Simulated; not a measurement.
# C₂H₁₁NSi₂: a spread of methods and bases

Aim: run C₂H₁₁NSi₂ under a spread of inputs, and see what each costs and gives.

Computed with an electronic-structure code, Gaussian basis. Level: the settings change from run to run.

## (1) The relaxed structure

An earlier PBE0-D4 in a triple-zeta def2 set relaxation fixed the geometry.

SMILES `CC[SiH](N)[SiH3]`, 16 atoms, charge 0, spin multiplicity 1.

Atoms are counted from 1 here; the program's logs count them from 0.

Bond lengths: C1–C2 1.527 Å, C1–H6 1.093 Å, C1–H7 1.093 Å, C1–H8 1.094 Å, C2–Si3 1.876 Å, C2–H9 1.096 Å, C2–H10 1.095 Å, Si3–N4 1.729 Å, Si3–Si5 2.344 Å, Si3–H11 1.501 Å, N4–H12 1.008 Å, N4–H13 1.009 Å, Si5–H14 1.490 Å, Si5–H15 1.491 Å, Si5–H16 1.490 Å. Angles: C2–C1–H6 111.6°, C2–C1–H7 111.4°, C2–C1–H8 111.5°, H6–C1–H7 107.0°, H6–C1–H8 107.4°, H7–C1–H8 107.6°, C1–C2–Si3 113.4°, C1–C2–H9 110.2°, C1–C2–H10 110.3°, Si3–C2–H9 107.7°, Si3–C2–H10 108.5°, H9–C2–H10 106.5°, C2–Si3–N4 109.1°, C2–Si3–Si5 112.0°, C2–Si3–H11 106.8°, N4–Si3–Si5 107.3°, N4–Si3–H11 114.0°, Si5–Si3–H11 107.8° and more.

## (2) wB97X/def2-TZVP

The input, in.yaml:

```yaml
crystal:
  periodic: [false, false, false]
  atoms:
    - {symbol: C, position_ang: [-0.967451, 0.110173, -2.156871]}
    - {symbol: C, position_ang: [-0.911145, 0.573723, -0.703114]}
    - {symbol: Si, position_ang: [0.626838, -0.001227, 0.203548]}
    - {symbol: N, position_ang: [0.705168, -1.727682, 0.143971]}
    - {symbol: Si, position_ang: [0.597908, 0.616394, 2.464307]}
    - {symbol: H, position_ang: [-1.854688, 0.493134, -2.667892]}
    - {symbol: H, position_ang: [-1.004103, -0.980444, -2.226798]}
    - {symbol: H, position_ang: [-0.093150, 0.448851, -2.719688]}
    - {symbol: H, position_ang: [-0.936206, 1.668329, -0.654240]}
    - {symbol: H, position_ang: [-1.790418, 0.218516, -0.155951]}
    - {symbol: H, position_ang: [1.794768, 0.684845, -0.444047]}
    - {symbol: H, position_ang: [1.318985, -2.212175, 0.779255]}
    - {symbol: H, position_ang: [0.702539, -2.190030, -0.752465]}
    - {symbol: H, position_ang: [-0.674992, 0.209012, 3.121950]}
    - {symbol: H, position_ang: [1.720878, -0.026468, 3.205538]}
    - {symbol: H, position_ang: [0.742070, 2.092250, 2.606697]}
basis:
  gaussian: {orbitals: def2-TZVP}
hamiltonian: {xc: {name: wB97X}}
```

On the command line:

```bash
> dft run in.yaml --threads 2 --pin off --events-out ev --progress --plain --max-ram 32768MiB --backend cpu
```

The log of the run:

```text
Functional definition: wB97X
  name "wB97X"
  cite "Chai & Head-Gordon, J. Chem. Phys. 128, 084106 (2008) doi:10.1063/1.2834918"
  cite "Becke, J. Chem. Phys. 107, 8554 (1997) doi:10.1063/1.475007"
  parameter omega = 0.3/bohr
  parameter cx = 0.157706
  parameter cx1 = 0.726479
  parameter cx2 = 1.04760
  parameter cx3 = -5.70635
  parameter cx4 = 13.2794
  parameter css1 = -4.33879
  parameter css2 = 18.2308
  parameter css3 = -31.7430
  parameter css4 = 17.2901
  parameter cos1 = 2.37031
  parameter cos2 = -11.3995
  parameter cos3 = 6.58405
  parameter cos4 = -3.78132
  # The coefficients of nought are those of the uniform gas.
  exchange = spin_sum(e_x_unif_sr(omega)*poly(b97_u_x, 1 - cx, cx1, cx2, cx3, cx4)) + cx*exact_x_sr(omega)
      + exact_x_lr(omega)
  correlation = spin_sum(e_c_pw_same_spin*poly(b97_u_same, 1, css1, css2, css3, css4))
      + integral(e_c_pw_opposite_spin*poly(b97_u_opposite, 1, cos1, cos2, cos3, cos4))
1503 factors; their error is unknown
443 factors; integrals over basis functions are off by at most 1.4e-5 eV
mean field evaluation 1: about -19493.1804 eV, gradient 5.9e1 eV
mean field evaluation 2: about -19494.7407 eV, gradient 5.3e1 eV
mean field evaluation 4: about -19500.3869 eV, gradient 2.2e0 eV
mean field evaluation 8: about -19500.3956 eV, gradient 8.8e-2 eV
mean field evaluation 16: about -19500.4160 eV, gradient 5.9e-5 eV
mean field -19500.41600654 eV, -716.6270703838 hartree, gradient 2.5e-5 eV, S^2 0.000000; 0 other end points of the search recorded, 0 dependent functions left out
reference -19500.41596199 eV, -716.6270687465 hartree; 29, 29 occupied and 204, 204 virtual orbitals, 1503 factors
Total energy: -19500.41596199 eV, -716.6270687465 hartree
```

It took 12 s on 2 threads of AMD EPYC 7R13, shared host; peak memory 0.66 GiB.

## (3) r2SCANh/aug-pcseg-2

Set apart from the defaults: D3(BJ) with three-body dispersion.

Edit in.yaml of step 2 so:

```diff
@@ -20,3 +20,3 @@
 basis:
-  gaussian: {orbitals: def2-TZVP}
-hamiltonian: {xc: {name: wB97X}}
+  gaussian: {orbitals: aug-pcseg-2}
+hamiltonian: {xc: {name: r2SCANh}, dispersion: d3bjatm}
```

On the command line:

```bash
> dft run in.yaml --threads 2 --pin off --events-out ev --progress --plain --max-ram 32768MiB --backend cuda --devices 0, --max-vram 18GiB
```

The log of the run (excerpt; [...] marks lines left out):

```text
Functional definition: r2SCANh
  name "r2SCANh"
  cite "Bursch, Neugebauer, Ehlert & Grimme, J. Chem. Phys. 156, 134105 (2022) doi:10.1063/5.0086040"
  cite "Furness, Kaplan, Ning, Perdew & Sun, J. Phys. Chem. Lett. 11, 8208 (2020) doi:10.1021/acs.jpclett.0c02405"
  cite "Furness, Kaplan, Ning, Perdew & Sun, J. Phys. Chem. Lett. 11, 9248 (2020) doi:10.1021/acs.jpclett.0c03077"
  parent r2scan
[...]
1935 factors; their error is unknown
[...]
mean field -19497.89103030 eV, -716.5342792184 hartree, gradient 5.4e-5 eV, S^2 0.000000; 0 other end points of the search recorded, 0 dependent functions left out
reference -19497.89105741 eV, -716.5342802145 hartree; 29, 29 occupied and 462, 462 virtual orbitals, 1935 factors
Total energy: -19498.00876775 eV, -716.5386059897 hartree
```

Run time: 8 s. Hardware: 1 × H100 (card shared with other runs) with 2 threads of AMD EPYC 7R13, shared host; peak host memory 1.1 GiB.

## (4) MP2/cc-pVTZ

Options: finite nuclei.

Edit in.yaml of step 3 so:

```diff
@@ -20,3 +20,4 @@
 basis:
-  gaussian: {orbitals: aug-pcseg-2}
-hamiltonian: {xc: {name: r2SCANh}, dispersion: d3bjatm}
+  gaussian: {orbitals: cc-pVTZ, nuclear_model: gaussian}
+hamiltonian: {xc: {name: HF}}
+correlation: {method: mp2}
```

The command is unchanged.

The log of the run:

```text
Functional definition: HF
  name "HF"
  cite "Fock, Z. Phys. 61, 126 (1930) doi:10.1007/BF01340294"
  parent pbe
  exchange = exact_x
  correlation = 0
1752 factors; integrals over basis functions are off by at most 1.4e-3 eV
mean field evaluation 1: about -19439.1511 eV, gradient 4.3e1 eV
mean field evaluation 2: about -19439.4136 eV, gradient 4.3e1 eV
mean field evaluation 4: about -19444.1158 eV, gradient 4.3e0 eV
mean field evaluation 8: about -19444.1949 eV, gradient 2.6e-1 eV
mean field evaluation 16: about -19444.1952 eV, gradient 1.3e-6 eV
mean field -19444.19523810 eV, -714.5609952514 hartree, gradient 1.3e-6 eV, S^2 0.000000; 0 other end points of the search recorded, 0 dependent functions left out
13 core orbitals not correlated: weight in the atoms' cores, before any rotation towards them, 1.000 or more for the frozen orbitals, at most 0.000 for the correlated occupied ones
reference -19444.19523810 eV, -714.5609952514 hartree; 16, 16 occupied and 283, 283 virtual orbitals, 1752 factors
second order -22.49629556 eV of doubles, -0.00000000 eV of singles
Total energy: -19466.69153366 eV, -715.3877188647 hartree
```

Wall time 5.5 s (1 × H100 (card shared with other runs) with 2 threads of AMD EPYC 7R13, shared host); peak host memory 0.83 GiB.

## (5) wB97X-V/def2-mTZVP

Set apart from the defaults: charge -1, multiplicity 2, high accuracy.

Edit in.yaml of step 4 so:

```diff
@@ -20,4 +20,6 @@
 basis:
-  gaussian: {orbitals: cc-pVTZ, nuclear_model: gaussian}
-hamiltonian: {xc: {name: HF}}
-correlation: {method: mp2}
+  gaussian: {orbitals: def2-mTZVP}
+total_charge: -1
+magnetization: {spin_polarized: true, initial_magnetization: 1}
+hamiltonian: {xc: {name: wB97X-V}}
+accuracy: high
```

On the command line:

```bash
> dft run in.yaml --threads 2 --pin off --events-out ev --progress --plain --max-ram 32768MiB --backend cpu
```

The log of the run (excerpt; [...] marks lines left out):

```text
Functional definition: wB97X-V
  name "wB97X-V"
  cite "Mardirossian & Head-Gordon, Phys. Chem. Chem. Phys. 16, 9904 (2014) doi:10.1039/C3CP54374A"
  cite "Becke, J. Chem. Phys. 107, 8554 (1997) doi:10.1063/1.475007"
  cite "Vydrov & Van Voorhis, J. Chem. Phys. 133, 244103 (2010) doi:10.1063/1.3521275"
[...]
      + integral(e_c_pw_opposite_spin*poly(b97_u_opposite, cos0, cos1)) + vv10(b, c)
2879 factors; integrals over basis functions are off by at most 1.5e-8 eV
554 factors; integrals over basis functions are off by at most 2.5e-9 eV
[...]
mean field -19494.98645875 eV, -716.4275381827 hartree, gradient 7.1e-8 eV, S^2 0.752066; 6 other end points of the search recorded, 0 dependent functions left out
reference -19494.98645870 eV, -716.4275381807 hartree; 30, 29 occupied and 104, 105 virtual orbitals, 2879 factors
Total energy: -19494.98645870 eV, -716.4275381807 hartree
```

It took 2.9 min on 2 threads of AMD EPYC 7R13, shared host; peak memory 1.6 GiB.

⟨S²⟩ 0.752.

## (6) r2SCAN/def2-mTZVP

Options: charge -1, multiplicity 2, restricted open-shell orbitals, atoms shaken by 0.03 Å, D4 dispersion.

The input, in.yaml:

```yaml
crystal:
  periodic: [false, false, false]
  atoms:
    - {symbol: C, position_ang: [-1.015825, 0.101514, -2.113047]}
    - {symbol: C, position_ang: [-0.923656, 0.545074, -0.741421]}
    - {symbol: Si, position_ang: [0.594146, -0.044879, 0.134351]}
    - {symbol: N, position_ang: [0.723807, -1.743009, 0.225887]}
    - {symbol: Si, position_ang: [0.633311, 0.581528, 2.487156]}
    - {symbol: H, position_ang: [-1.821738, 0.450729, -2.712587]}
    - {symbol: H, position_ang: [-0.999038, -0.936810, -2.165917]}
    - {symbol: H, position_ang: [-0.042680, 0.417469, -2.704918]}
    - {symbol: H, position_ang: [-0.925604, 1.636600, -0.657186]}
    - {symbol: H, position_ang: [-1.769984, 0.204561, -0.157687]}
    - {symbol: H, position_ang: [1.788970, 0.695458, -0.502709]}
    - {symbol: H, position_ang: [1.310475, -2.204556, 0.770690]}
    - {symbol: H, position_ang: [0.697341, -2.174600, -0.755080]}
    - {symbol: H, position_ang: [-0.682121, 0.212814, 3.153798]}
    - {symbol: H, position_ang: [1.736094, -0.007400, 3.212363]}
    - {symbol: H, position_ang: [0.717943, 2.117750, 2.655622]}
basis:
  gaussian: {orbitals: def2-mTZVP}
total_charge: -1
magnetization: {spin_polarized: false, initial_magnetization: 1}
hamiltonian: {xc: {name: r2SCAN}, dispersion: d4}
output: {forces: true}
```

Launched as before.

The log of the run (excerpt; [...] marks lines left out):

```text
Functional definition: r2SCAN
  name "r2SCAN"
  cite "Furness, Kaplan, Ning, Perdew & Sun, J. Phys. Chem. Lett. 11, 8208 (2020) doi:10.1021/acs.jpclett.0c02405"
  cite "Furness, Kaplan, Ning, Perdew & Sun, J. Phys. Chem. Lett. 11, 9248 (2020) doi:10.1021/acs.jpclett.0c03077"
  parent r2scan
[...]
1418 factors; their error is unknown
[...]
mean field -19494.41075079 eV, -716.4063813055 hartree, gradient 3.0e-5 eV, S^2 0.750000; 8 other end points of the search recorded, 0 dependent functions left out
[...]
reference -19494.41077115 eV, -716.4063820535 hartree; 30, 29 occupied and 104, 105 virtual orbitals, 1418 factors
Total energy: -19494.52043916 eV, -716.4104122786 hartree
Atom 0 at    -1.015825     0.101514    -2.113047 Å, force     2.810413     1.222226    -2.830739 eV/Å
Atom 1 at    -0.923656     0.545074    -0.741421 Å, force    -0.204305     0.998781     1.743402 eV/Å
[...]
Atom 6 at    -0.999038    -0.936810    -2.165917 Å, force    -0.035881    -2.234171    -0.262167 eV/Å
Atom 7 at    -0.042680     0.417469    -2.704918 Å, force    -1.619277    -0.557520     0.926782 eV/Å
Atom 8 at    -0.925604     1.636600    -0.657186 Å, force    -0.021686     0.199471    -0.051313 eV/Å
Atom 9 at    -1.769984     0.204561    -0.157687 Å, force    -0.500500    -0.157867     0.286523 eV/Å
Atom 10 at     1.788970     0.695458    -0.502709 Å, force    -0.363115    -0.153288     0.013946 eV/Å
Atom 11 at     1.310475    -2.204556     0.770690 Å, force     3.573241    -2.572276     3.472756 eV/Å
Atom 12 at     0.697341    -2.174600    -0.755080 Å, force     0.165438     0.060699     0.704473 eV/Å
Atom 13 at    -0.682121     0.212814     3.153798 Å, force     0.235610     0.173239     0.139076 eV/Å
Atom 14 at     1.736094    -0.007400     3.212363 Å, force     0.840538    -0.097138     0.787987 eV/Å
Atom 15 at     0.717943     2.117750     2.655622 Å, force     0.055934    -0.279859     0.247890 eV/Å
Dipole moment:    -0.315829     0.336113    -0.190524 e Å
```

It took 17 s on 2 threads of AMD EPYC 7R13, shared host; peak memory 0.37 GiB.

Largest force 6.325 eV/Å.

[end of part 1 of 2]
